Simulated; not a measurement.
# HfScN3: from a guess to a relaxed structure

Where does this trial cell of HfScN3 go when cell and atoms are let free?

Program: an electronic-structure code. Level of theory: DFT PBE, scalar-relativistic, plane waves, PAW. These are calculated values, not measurements.

### 1 The starting structure

The structure is tetragonal, space group P4mm (No. 99). The conventional cell has a = 3.822 Å, b = 3.822 Å, c = 3.929 Å, α = 90.00°, β = 90.00°, γ = 90.00°. Around Hf (site symmetry 4mm) lie 12 N at 2.69 to 2.79 Å. Sc (site symmetry 4mm) has 6 N at 1.76 to 2.17 Å in its first shell of neighbours. Around N (site symmetry 2mm) lie 2 Sc at 1.92 Å and 4 Hf at 2.69 to 2.79 Å. 

Structure file:

```
Hf Sc N
1.0
     3.82154    0.00000    0.00000
     0.00000    3.82154    0.00000
     0.00000    0.00000    3.92906
Hf Sc N
1 1 3
Direct
  0.50000 0.50000 0.58254
  0.00000 0.00000 0.10004
  0.00000 0.50000 0.06422
  0.50000 0.00000 0.06422
  0.00000 0.00000 0.54897
```

The cell is invented: species swapped into a database cell of BaTiO3 (P4mm, No. 99), with Hf on the Ba sites, Sc on the Ti sites and N on the O sites. Its size is a rough estimate.

### 2 The guess as it stands, on a coarse mesh

Input file input.yaml:

```yaml
crystal:
  lattice:
    - [3.82153899, 0.0, 0.0]
    - [0.0, 3.82153899, 0.0]
    - [0.0, 0.0, 3.92906469]
  atoms:
    - { symbol: Hf, position: [0.5, 0.5, 0.58254147] }
    - { symbol: Sc, position: [0.0, 0.0, 0.1000427] }
    - { symbol: "N", position: [0.0, 0.5, 0.06422054] }
    - { symbol: "N", position: [0.5, 0.0, 0.06422054] }
    - { symbol: "N", position: [0.0, 0.0, 0.54897177] }
basis:
  ecutwfc: 420
kpoints:
  mp_grid: { grid: [4, 4, 4] }
hamiltonian:
  xc: pbe
scf:
  occupations: { method: gaussian, width: 0.1 }
  lower_state_search: "off"
output:
  forces: true
  stress: true
  eigenvalues: true
```

Command:

```bash
> dft run input.yaml --threads 1 --pin off --max-ram 2560MiB --backend cpu --events-out ev --progress --plain --runs-dir out
```

The log of the run, cut to the lines that bear on the results:

```text
Warning: RAYON_NUM_THREADS=1 ignored (pool sized by the plan → 1); use --threads N
[...]
Pseudopotentials: kind: paw
Pseudopotential: Hf, paw, valence charge 26, recommended cutoff 420 eV (normal), Hf.paw
Pseudopotential: Sc, paw, valence charge 11, recommended cutoff 420 eV (normal), Sc.paw
Pseudopotential: N, paw, valence charge 5, recommended cutoff 420 eV (normal), N.paw
Functional definition: PBE
[...]
Crystal: 5 atoms, lattice volume = 57.381 Å³
Basis set: ecut = 420 eV, 1117 PW (Γ), exchange–correlation on 54×54×54 points (8 copies of the dense FFT grid, shifted against one another)
Bands: 32, of which v1, the nominal top of the filled ones, is band 26 counted from 1 (25 counted from 0)
Symmetry: 8 space group operations
[...]
SCF converged after 7 iterations
Free energy (F): -19007.455290 eV
[...]
E sigma→0 (E₀):  -19007.451278 eV
Entropy (-TS):   -0.008023 eV (-1.605 meV/atom)
Fermi energy:    14.560156 eV
[...]
--- Forces (eV/Å), atoms counted from 1 ---
  atom   1  Hf     0.00000000     0.00000000     0.81810081
  atom   2  Sc     0.00000000     0.00000000    -6.02988352
  atom   3  N      0.00000000     0.00000000    -0.68501538
  atom   4  N     -0.00000000     0.00000000    -0.68501538
  atom   5  N      0.00000000     0.00000000     6.58179364
[...]
--- Stress (GPa, compression-positive) ---
       15.336731       0.000000       0.000000
        0.000000      15.336731       0.000000
       -0.000000       0.000000      16.092796
  P = ⅓ Tr σ = 15.5888 GPa (155.888 kbar)
--- Band table (eV; the first three rows and the last of 18) ---
[...]
```

Run time: 6 s. Hardware: 1 thread of Intel Xeon at 2.50GHz (Skylake/Cascade Lake), shared host; peak memory 0.38 GiB.

The probe gives pressure 15.6 GPa, largest force 6.58 eV/Å, gap on this mesh none (metal). A cheap, loose relaxation comes first.

### 3 A loose first relaxation

input.yaml: that of step 2 with these lines changed.

```diff
@@ -24 +24,6 @@
   eigenvalues: true
+relax:
+  adjacent_minimum: "off"
+  f_tol: 0.04
+  max_steps: 70
+  cell: { stress_tol: 0.4 }
```

Command:

```bash
> dft run input.yaml --threads 1 --pin off --max-ram 2560MiB --backend cpu --events-out ev --progress --plain --runs-dir out
```

The log of the run:

```text
Warning: RAYON_NUM_THREADS=1 ignored (pool sized by the plan → 1); use --threads N
Engine: dft, x86_64-unknown-linux-gnu
[... 5 set-up lines as earlier in the session ...]
  parameter kappa = 0.804
  parameter beta = 0.06672455060314922
  exchange = pbe_x(kappa = kappa, mu = beta*pi^2/3)
  correlation = pbe_c(beta = beta)
Crystal: 5 atoms, lattice volume = 57.381 Å³
Basis set: ecut = 420 eV, 1117 PW (Γ), exchange–correlation on 54×54×54 points (8 copies of the dense FFT grid, shifted against one another)
Bands: 32, of which v1, the nominal top of the filled ones, is band 26 counted from 1 (25 counted from 0)
[... 1 set-up line as earlier in the session ...]
Space group: P4mm (ITA 99), of the structure as read, at distance tolerance 3.9e-5 Å
k-points: 18 of 64 (time reversal used)
Non-local potential: Hf, projectors of the file, l = 0: 3, l = 1: 2, l = 2: 2, l = 3: 3
Non-local potential: Sc, projectors of the file, l = 0: 3, l = 1: 2, l = 2: 3, l = 3: 1
Non-local potential: N, projectors of the file, l = 0: 2, l = 1: 2, l = 2: 1
PAW form: soft (Blöchl's): semilocal exchange-correlation on the pseudo side does not see the compensation charge
PAW one-centre angular grid: Hf, 590 points (default); XC on 64 Gauss nodes
PAW one-centre angular grid: Sc, 590 points (default); XC on 64 Gauss nodes
PAW one-centre angular grid: N, 110 points (default); XC on 64 Gauss nodes
Initial density: superposition of atomic densities (neutral atoms: chi_scale 0, normalization atom), corrected by the library's trained network
Initial wavefunctions: pseudopotential atomic-orbital guess
Functional: x = pbe(κ = 0.804, μ = 0.2195149727645171), c = pbe(β = 0.06672455060314922)
SCF iter   1: F=—  HF=-19007.465840 eV  |F-HF|=—  |Δ(HF+E_count)|=         —  Δρ=1.53e-2  dr2=4.83e-2  ethr=1.77e-3  ⟨swp⟩=4.9  Hψ=1866  notcnv=0
preconditioner: auto → Resta (q_TF=auto, 2.684 Å⁻¹)  ε∞=5.4  [insulator: Δε(μ)=0.192 eV  Ē_g=16.278 eV  σ=0.100 eV  W_gap=0.51  n_scr=18 (ndim 8)  ℏωp=34.0 eV  f_vac=0.000  D(μ)=1.58/eV (n_scr^D=6)  ε∞_Penn≈5.4]
SCF iter   2: F=—  HF=-19007.458426 eV  |F-HF|=—  |Δ(HF+E_count)|=   7.41e-3  Δρ=8.05e-3  dr2=1.33e-2  ethr=9.29e-5  ⟨swp⟩=1.3  Hψ=728  notcnv=0  defer=1
SCF iter   3: F=—  HF=-19007.455553 eV  |F-HF|=—  |Δ(HF+E_count)|=   2.87e-3  Δρ=8.57e-4  dr2=3.48e-4  ethr=2.56e-5  ⟨swp⟩=2.0  Hψ=725  notcnv=0  defer=3
SCF iter   4: F=—  HF=-19007.455525 eV  |F-HF|=—  |Δ(HF+E_count)|=   2.83e-5  Δρ=3.19e-4  dr2=3.33e-5  ethr=6.69e-7  ⟨swp⟩=2.0  Hψ=1005  notcnv=0  defer=5
SCF iter   5: F=—  HF=-19007.455289 eV  |F-HF|=—  |Δ(HF+E_count)|=   2.35e-4  Δρ=1.40e-4  dr2=9.99e-6  ethr=6.41e-8  ⟨swp⟩=2.1  Hψ=977  notcnv=0  defer=5
SCF iter   6: F=—  HF=-19007.455290 eV  |F-HF|=—  |Δ(HF+E_count)|=   6.61e-7  Δρ=4.84e-5  dr2=1.27e-6  ethr=1.92e-8  ⟨swp⟩=2.0  Hψ=974  notcnv=0  defer=5
SCF iter   7: F=-19007.455290 eV  HF=-19007.455290 eV  |F-HF|=2.22e-8  |Δ(HF+E_count)|=   5.99e-8  Δρ=9.67e-6  dr2=5.50e-8  ethr=1.92e-10  ⟨swp⟩=6.4  Hψ=2707  notcnv=0
SCF 1 converged in 7 iterations: F = -19007.455290 eV  dr2 = 5.50e-8
relax step   1: F+E_penalty+E_count = -19007.45528996 eV  Δ(F+E_penalty+E_count) = +0.000e0 eV  max|allowed force component| = 6.582e0 eV/Å  Δτ_max = 0.0000 Å  P = +15.589 GPa  Ω = 57.381 Å³  (7 SCF iters, dr2 threshold 1.00e-7 eV, accepted)
[... from here on, the SCF cycles and remarks between the steps are left out ...]
relax step   2: F+E_penalty+E_count = -19008.50478924 eV  Δ(F+E_penalty+E_count) = -1.049e0 eV  max|allowed force component| = 2.466e0 eV/Å  Δτ_max = 0.1856 Å  P = +7.017 GPa  Ω = 59.514 Å³  energy of the carried Pulay correction = -6.669e-3 eV  (8 SCF iters, dr2 threshold 5.00e-7 eV, accepted)
relax step   3: F+E_penalty+E_count = -19009.26019936 eV  Δ(F+E_penalty+E_count) = -7.554e-1 eV  max|allowed force component| = 2.294e0 eV/Å  Δτ_max = 0.1972 Å  P = +6.727 GPa  Ω = 60.914 Å³  energy of the carried Pulay correction = -1.092e-2 eV  (8 SCF iters, dr2 threshold 5.00e-7 eV, accepted)
relax step   4: F+E_penalty+E_count = -19009.88616522 eV  Δ(F+E_penalty+E_count) = -6.260e-1 eV  max|allowed force component| = 2.599e0 eV/Å  Δτ_max = 0.1955 Å  P = +9.822 GPa  Ω = 62.344 Å³  energy of the carried Pulay correction = -1.515e-2 eV  (8 SCF iters, dr2 threshold 5.00e-7 eV, accepted)
relax step   5: F+E_penalty+E_count = -19010.49842438 eV  Δ(F+E_penalty+E_count) = -6.123e-1 eV  max|allowed force component| = 2.190e0 eV/Å  Δτ_max = 0.0741 Å  P = +5.512 GPa  Ω = 65.003 Å³  energy of the carried Pulay correction = -2.277e-2 eV  (9 SCF iters, dr2 threshold 5.00e-7 eV, accepted)
relax step   6: F+E_penalty+E_count = -19010.85765217 eV  Δ(F+E_penalty+E_count) = -3.592e-1 eV  max|allowed force component| = 1.337e0 eV/Å  Δτ_max = 0.0944 Å  P = +3.373 GPa  Ω = 67.590 Å³  energy of the carried Pulay correction = -2.987e-2 eV  (8 SCF iters, dr2 threshold 5.00e-7 eV, accepted)
relax step   7: F+E_penalty+E_count = -19010.96020944 eV  Δ(F+E_penalty+E_count) = -1.026e-1 eV  max|allowed force component| = 3.816e-1 eV/Å  Δτ_max = 0.0973 Å  P = -0.042 GPa  Ω = 68.480 Å³  energy of the carried Pulay correction = -3.224e-2 eV  (8 SCF iters, dr2 threshold 5.00e-7 eV, accepted)
relax step   8: F+E_penalty+E_count = -19010.97330596 eV  Δ(F+E_penalty+E_count) = -1.310e-2 eV  max|allowed force component| = 1.853e-1 eV/Å  Δτ_max = 0.0574 Å  P = -0.407 GPa  Ω = 69.250 Å³  energy of the carried Pulay correction = -3.427e-2 eV  (8 SCF iters, dr2 threshold 5.00e-7 eV, accepted)
relax step   9: F+E_penalty+E_count = -19010.98065587 eV  Δ(F+E_penalty+E_count) = -7.350e-3 eV  max|allowed force component| = 5.606e-2 eV/Å  Δτ_max = 0.0299 Å  P = +0.841 GPa  Ω = 68.121 Å³  energy of the carried Pulay correction = -3.129e-2 eV  (8 SCF iters, dr2 threshold 5.00e-7 eV, accepted)
relax step  10: F+E_penalty+E_count = -19010.98008612 eV  Δ(F+E_penalty+E_count) = +5.698e-4 eV  max|allowed force component| = 8.153e-2 eV/Å  Δτ_max = 0.0039 Å  P = -0.417 GPa  Ω = 68.672 Å³  energy of the carried Pulay correction = -3.275e-2 eV  (6 SCF iters, dr2 threshold 5.00e-7 eV, accepted)
relax step  11: F+E_penalty+E_count = -19010.98066384 eV  Δ(F+E_penalty+E_count) = -5.777e-4 eV  max|allowed force component| = 3.601e-3 eV/Å  Δτ_max = 0.0024 Å  P = -0.003 GPa  Ω = 68.573 Å³  energy of the carried Pulay correction = -3.249e-2 eV  (6 SCF iters, dr2 threshold 5.00e-7 eV, accepted)
relax step  12: F+E_penalty+E_count = -19011.09459371 eV  Δ(F+E_penalty+E_count) = -1.139e-1 eV  max|allowed force component| = 3.667e-3 eV/Å  Δτ_max = 0.0000 Å  P = +1.896 GPa  Ω = 68.573 Å³  stress off target by 3.61e0 GPa  SCF on the basis re-selected at this cell (its energy is not comparable with the rows above)  (7 SCF iters)
relax step  13: F+E_penalty+E_count = -19011.11386627 eV  Δ(F+E_penalty+E_count) = -1.927e-2 eV  max|allowed force component| = 9.531e-2 eV/Å  Δτ_max = 0.0133 Å  P = +1.504 GPa  Ω = 68.988 Å³  energy of the carried Pulay correction = -9.870e-4 eV  (8 SCF iters, dr2 threshold 5.00e-7 eV, accepted)
relax step  14: F+E_penalty+E_count = -19011.17343844 eV  Δ(F+E_penalty+E_count) = -5.957e-2 eV  max|allowed force component| = 2.079e-1 eV/Å  Δτ_max = 0.0404 Å  P = +0.169 GPa  Ω = 69.697 Å³  energy of the carried Pulay correction = -2.636e-3 eV  (10 SCF iters, dr2 threshold 5.00e-7 eV, accepted)
relax step  15: F+E_penalty+E_count = -19011.28892456 eV  Δ(F+E_penalty+E_count) = -1.155e-1 eV  max|allowed force component| = 4.049e-1 eV/Å  Δτ_max = 0.0539 Å  P = -0.672 GPa  Ω = 69.416 Å³  energy of the carried Pulay correction = -1.290e-3 eV  (10 SCF iters, dr2 threshold 5.00e-7 eV, accepted)
relax step  16: F+E_penalty+E_count = -19011.39603689 eV  Δ(F+E_penalty+E_count) = -1.071e-1 eV  max|allowed force component| = 3.247e-1 eV/Å  Δτ_max = 0.0598 Å  P = -0.638 GPa  Ω = 68.619 Å³  energy of the carried Pulay correction = +1.512e-3 eV  (9 SCF iters, dr2 threshold 5.00e-7 eV, accepted)
relax step  17: F+E_penalty+E_count = -19011.43955291 eV  Δ(F+E_penalty+E_count) = -4.352e-2 eV  max|allowed force component| = 3.181e-1 eV/Å  Δτ_max = 0.0296 Å  P = -0.928 GPa  Ω = 68.905 Å³  energy of the carried Pulay correction = +1.186e-3 eV  (9 SCF iters, dr2 threshold 5.00e-7 eV, accepted)
relax step  18: F+E_penalty+E_count = -19011.46611734 eV  Δ(F+E_penalty+E_count) = -2.656e-2 eV  max|allowed force component| = 1.726e0 eV/Å  Δτ_max = 0.0894 Å  P = +1.229 GPa  Ω = 65.764 Å³  energy of the carried Pulay correction = +9.277e-3 eV  (10 SCF iters, dr2 threshold 5.00e-7 eV, accepted)
relax step  19: F+E_penalty+E_count = -19011.58412959 eV  Δ(F+E_penalty+E_count) = -1.180e-1 eV  max|allowed force component| = 2.219e0 eV/Å  Δτ_max = 0.1231 Å  P = -0.213 GPa  Ω = 61.274 Å³  energy of the carried Pulay correction = +1.707e-2 eV  (9 SCF iters, dr2 threshold 5.00e-7 eV, accepted)
relax step  20: F+E_penalty+E_count = -19010.61055714 eV  Δ(F+E_penalty+E_count) = +9.736e-1 eV  max|allowed force component| = 4.990e0 eV/Å  Δτ_max = 0.1522 Å  P = +9.047 GPa  Ω = 60.116 Å³  energy of the carried Pulay correction = +1.791e-2 eV  (10 SCF iters, dr2 threshold 5.00e-7 eV, rejected (line search))
relax step  21: F+E_penalty+E_count = -19011.66416661 eV  Δ(F+E_penalty+E_count) = -8.004e-2 eV  max|allowed force component| = 3.564e-1 eV/Å  Δτ_max = 0.0603 Å  P = -4.748 GPa  Ω = 63.403 Å³  energy of the carried Pulay correction = +1.383e-2 eV  (11 SCF iters, accepted)
relax step  22: F+E_penalty+E_count = -19011.71592073 eV  Δ(F+E_penalty+E_count) = -5.175e-2 eV  max|allowed force component| = 2.023e-1 eV/Å  Δτ_max = 0.0133 Å  P = +1.110 GPa  Ω = 60.905 Å³  energy of the carried Pulay correction = +1.733e-2 eV  (7 SCF iters, dr2 threshold 5.00e-7 eV, accepted)
relax step  23: F+E_penalty+E_count = -19011.71813251 eV  Δ(F+E_penalty+E_count) = -2.212e-3 eV  max|allowed force component| = 4.045e-2 eV/Å  Δτ_max = 0.0063 Å  P = -0.032 GPa  Ω = 61.066 Å³  energy of the carried Pulay correction = +1.717e-2 eV  (6 SCF iters, dr2 threshold 5.00e-7 eV, accepted)
relax step  24: F+E_penalty+E_count = -19011.71821720 eV  Δ(F+E_penalty+E_count) = -8.469e-5 eV  max|allowed force component| = 3.060e-3 eV/Å  Δτ_max = 0.0010 Å  P = -0.015 GPa  Ω = 61.073 Å³  energy of the carried Pulay correction = +1.716e-2 eV  (5 SCF iters, dr2 threshold 1.02e-7 eV, accepted)
relax step  25: F+E_penalty+E_count = -19011.93776670 eV  Δ(F+E_penalty+E_count) = -2.195e-1 eV  max|allowed force component| = 2.061e-2 eV/Å  Δτ_max = 0.0000 Å  P = +3.423 GPa  Ω = 61.073 Å³  stress off target by 9.32e0 GPa  SCF on the basis re-selected at this cell (its energy is not comparable with the rows above)  (8 SCF iters)
relax step  26: F+E_penalty+E_count = -19011.96671963 eV  Δ(F+E_penalty+E_count) = -2.895e-2 eV  max|allowed force component| = 4.368e-1 eV/Å  Δτ_max = 0.0208 Å  P = -0.304 GPa  Ω = 62.298 Å³  energy of the carried Pulay correction = -4.192e-3 eV  (6 SCF iters, dr2 threshold 5.00e-7 eV, accepted)
relax step  27: F+E_penalty+E_count = -19011.97784747 eV  Δ(F+E_penalty+E_count) = -1.113e-2 eV  max|allowed force component| = 2.223e-1 eV/Å  Δτ_max = 0.0231 Å  P = +0.293 GPa  Ω = 61.670 Å³  energy of the carried Pulay correction = -2.240e-3 eV  (6 SCF iters, dr2 threshold 5.00e-7 eV, accepted)
relax step  28: F+E_penalty+E_count = -19011.97889595 eV  Δ(F+E_penalty+E_count) = -1.048e-3 eV  max|allowed force component| = 3.380e-2 eV/Å  Δτ_max = 0.0085 Å  P = -0.029 GPa  Ω = 62.003 Å³  energy of the carried Pulay correction = -3.174e-3 eV  (5 SCF iters, dr2 threshold 5.00e-7 eV, accepted)
relax step  29: F+E_penalty+E_count = -19011.98336062 eV  Δ(F+E_penalty+E_count) = -4.465e-3 eV  max|allowed force component| = 3.320e-2 eV/Å  Δτ_max = 0.0000 Å  P = +0.069 GPa  Ω = 62.003 Å³  stress off target by 4.66e-1 GPa  SCF on the basis re-selected at this cell (its energy is not comparable with the rows above)  (5 SCF iters)
relax step  30: F+E_penalty+E_count = -19011.98356946 eV  Δ(F+E_penalty+E_count) = -2.088e-4 eV  max|allowed force component| = 9.690e-3 eV/Å  Δτ_max = 0.0009 Å  P = -0.042 GPa  Ω = 61.996 Å³  energy of the carried Pulay correction = -1.746e-6 eV  (4 SCF iters, dr2 threshold 5.00e-7 eV, accepted)
relax step  31: F+E_penalty+E_count = -19011.98350347 eV  Δ(F+E_penalty+E_count) = +6.600e-5 eV  max|allowed force component| = 9.940e-3 eV/Å  Δτ_max = 0.0000 Å  P = -0.043 GPa  Ω = 61.996 Å³  stress off target by 8.46e-2 GPa  SCF on the basis re-selected at this cell (its energy is not comparable with the rows above)  (4 SCF iters)
basis re-selected at this cell: Δ(F+E_penalty+E_count) = +6.600e-5 eV, ΔP = -0.001 GPa vs the last step (what re-selecting the basis moved, of the pressure what is left beyond the Pulay correction that the steps carried, after the strain that the cell walked since its last selection, with what the two solves' SCF thresholds leave and, on support functions, any second-order correction that the steps lacked; it is no measure of the basis error at this ecutwfc). This SCF's stress stands 8.46e-2 GPa from its target on what of the cell is left free (relax.cell.stress_tol is 4.00e-1 GPa) and its largest allowed force component is 9.94e-3 eV/Å (relax.f_tol is 4.00e-2 eV/Å): within both
SCF converged after 4 iterations
Free energy (F): -19011.983503 eV
Harris-Foulkes:  -19011.983503 eV  (|F-HF|=1.09e-11)
Internal energy: -19011.978001 eV  (E = F + TS)
E sigma→0 (E₀):  -19011.980752 eV
Entropy (-TS):   -0.005503 eV (-1.101 meV/atom)
Fermi energy:    13.761851 eV
--- Per-component energies (eV) ---
  E_band       = -149.535624
  E_kinetic    = 1069.079418
  E_local      = -7742.142844  (includes V_loc(G=0)·N_el)
  E_nonlocal   = -1024.355300
  E_hartree    = 3458.132380
  E_xc         = -584.283787
  E_vxc        = -624.152636  (∫ρ·V_xc dr)
  E_paw        = -8261.425529  (= ΣΔE_a)
  E_vpaw       = 1255.770716  (= ΣTr[D̂ρ^β])
  E_aug_tail   = 0.000297  (compensation charges beyond the density's cutoff)
  E_ewald      = -5926.982636
  E_smearing   = -0.005503  (= −TS)
  E_closure    = 0.000000  (closes the sum)
  Σ components = -19011.983503   (vs F -19011.983503, Δ=0.00e0)
--- Forces (eV/Å), atoms counted from 1 ---
  atom   1  Hf    -0.00000000     0.00000000     0.00304293
  atom   2  Sc     0.00000000     0.00000000    -0.00994329
  atom   3  N      0.00000000    -0.00000000    -0.00122518
  atom   4  N     -0.00000000     0.00000000    -0.00122518
  atom   5  N      0.00000000     0.00000000     0.00933222
  max |Σ_I F_I| component: 1.85e-5 eV/Å
--- Stress (GPa, compression-positive) ---
       -0.021542       0.000000      -0.000000
        0.000000      -0.021542      -0.000000
       -0.000000      -0.000000      -0.084592
  P = ⅓ Tr σ = -0.0426 GPa (-0.426 kbar)
--- Band table (eV; the first three rows and the last of 18) ---
  k-point 0: bands = ["-48.2597", "-34.6745", "-17.0842", "-16.7255", "-16.7255", "-13.3864", "-13.3719", "-13.3719", "-2.1110", "0.7985", "1.4632", "1.8023", "1.8023", "1.8348", "1.8375", "1.8375", "1.8394", "2.4214", "8.1690", "8.9617", "8.9617", "10.1513", "11.8537", "12.5559", "12.5559", "14.3683", "14.3683", "14.4064", "15.6010", "17.3636", "17.6215", "18.3471"]
[... 3 lines left out ...]
--- Relaxed structure (27 steps of the walk, 26 accepted, 4 SCFs on fresh bases) ---
  F+E_penalty+E_count = -19011.98350347 eV   max|allowed force component| = 9.940e-3 eV/Å   (the final SCF, on the basis selected at the relaxed cell)
  cell:  # Å, volume = 61.9965 Å³
    - [3.26835599751479, 2.385247982479146e-33, -1.1962018632132917e-32]
    - [8.586892736924926e-34, 3.26835599751479, 0.0]
    - [-1.229859100001896e-32, 0.0, 5.803743148687135]
  atoms:
    - { symbol: Hf, position: [0.5, 0.5, 0.7012514534315399] }
    - { symbol: Sc, position: [7.685498363031315e-34, -1.3177747429038154e-82, 0.18703904568575566] }
    - { symbol: N, position: [7.244527145480338e-34, 0.5, -0.03809746135704911] }
    - { symbol: N, position: [0.5, -4.276423536147513e-50, -0.03809746135704911] }
    - { symbol: N, position: [9.38638734501366e-34, 0.0, 0.5479014435968026] }
```

Run time: 5 min. Hardware: 1 thread of Intel Xeon at 2.50GHz (Skylake/Cascade Lake), shared host; peak memory 0.41 GiB.

The steps of the relaxation:

| step | E - E(step 1) (eV/cell) | largest force component (eV/Å) | pressure (GPa) | volume (Å³) |
| --- | --- | --- | --- | --- |
| 1 | 0.0000 | 6.5818 | 15.59 | 57.38 |
| 2 | -1.0495 | 2.4665 | 7.02 | 59.51 |
| 3 | -1.8049 | 2.2938 | 6.73 | 60.91 |
| 4 | -2.4309 | 2.5986 | 9.82 | 62.34 |
| 5 | -3.0431 | 2.1898 | 5.51 | 65.00 |
| 6 | -3.4024 | 1.3370 | 3.37 | 67.59 |
| 7 | -3.5049 | 0.3816 | -0.04 | 68.48 |
| 8 | -3.5180 | 0.1853 | -0.41 | 69.25 |
| 9 | -3.5254 | 0.0561 | 0.84 | 68.12 |
| 10 | -3.5248 | 0.0815 | -0.42 | 68.67 |
| 11 | -3.5254 | 0.0036 | 0.00 | 68.57 |
| 12 | -3.6393 | 0.0037 | 1.90 | 68.57 |
| 13 | -3.6586 | 0.0953 | 1.50 | 68.99 |
| 14 | -3.7181 | 0.2079 | 0.17 | 69.70 |
| 15 | -3.8336 | 0.4049 | -0.67 | 69.42 |
| 16 | -3.9407 | 0.3247 | -0.64 | 68.62 |
| 17 | -3.9843 | 0.3180 | -0.93 | 68.90 |
| 18 | -4.0108 | 1.7264 | 1.23 | 65.76 |
| 19 | -4.1288 | 2.2190 | -0.21 | 61.27 |
| 20 | -3.1553 | 4.9902 | 9.05 | 60.12 |
| 21 | -4.2089 | 0.3564 | -4.75 | 63.40 |
| 22 | -4.2606 | 0.2023 | 1.11 | 60.91 |
| 23 | -4.2628 | 0.0404 | -0.03 | 61.07 |
| 24 | -4.2629 | 0.0031 | -0.02 | 61.07 |
| 25 | -4.4825 | 0.0206 | 3.42 | 61.07 |
| 26 | -4.5114 | 0.4368 | -0.30 | 62.30 |
| 27 | -4.5226 | 0.2223 | 0.29 | 61.67 |
| 28 | -4.5236 | 0.0338 | -0.03 | 62.00 |
| 29 | -4.5281 | 0.0332 | 0.07 | 62.00 |
| 30 | -4.5283 | 0.0097 | -0.04 | 62.00 |
| 31 | -4.5282 | 0.0099 | -0.04 | 62.00 |

Step 1 is the start. Steps 12, 25, 29, 31 each repeat the geometry before them on a plane-wave basis chosen anew, so the energy can jump there without any move. Step 20 was tried and not accepted.

|  | before | after | change |
| --- | --- | --- | --- |
| a (Å) | 3.822 | 3.268 | -14.5 % |
| b (Å) | 3.822 | 3.268 | -14.5 % |
| c (Å) | 3.929 | 5.804 | +47.7 % |
| volume (Å³/atom) | 11.48 | 12.40 | +8.0 % |
| shortest distance (Å) | 1.764 | 2.092 | +18.6 % |
| space group (0.01 Å) | P4mm | P4mm | same |

Forces and stress were held to the start's 8 operations: a distortion of lower symmetry was not tested.

(Continued in part 2 of 3.)
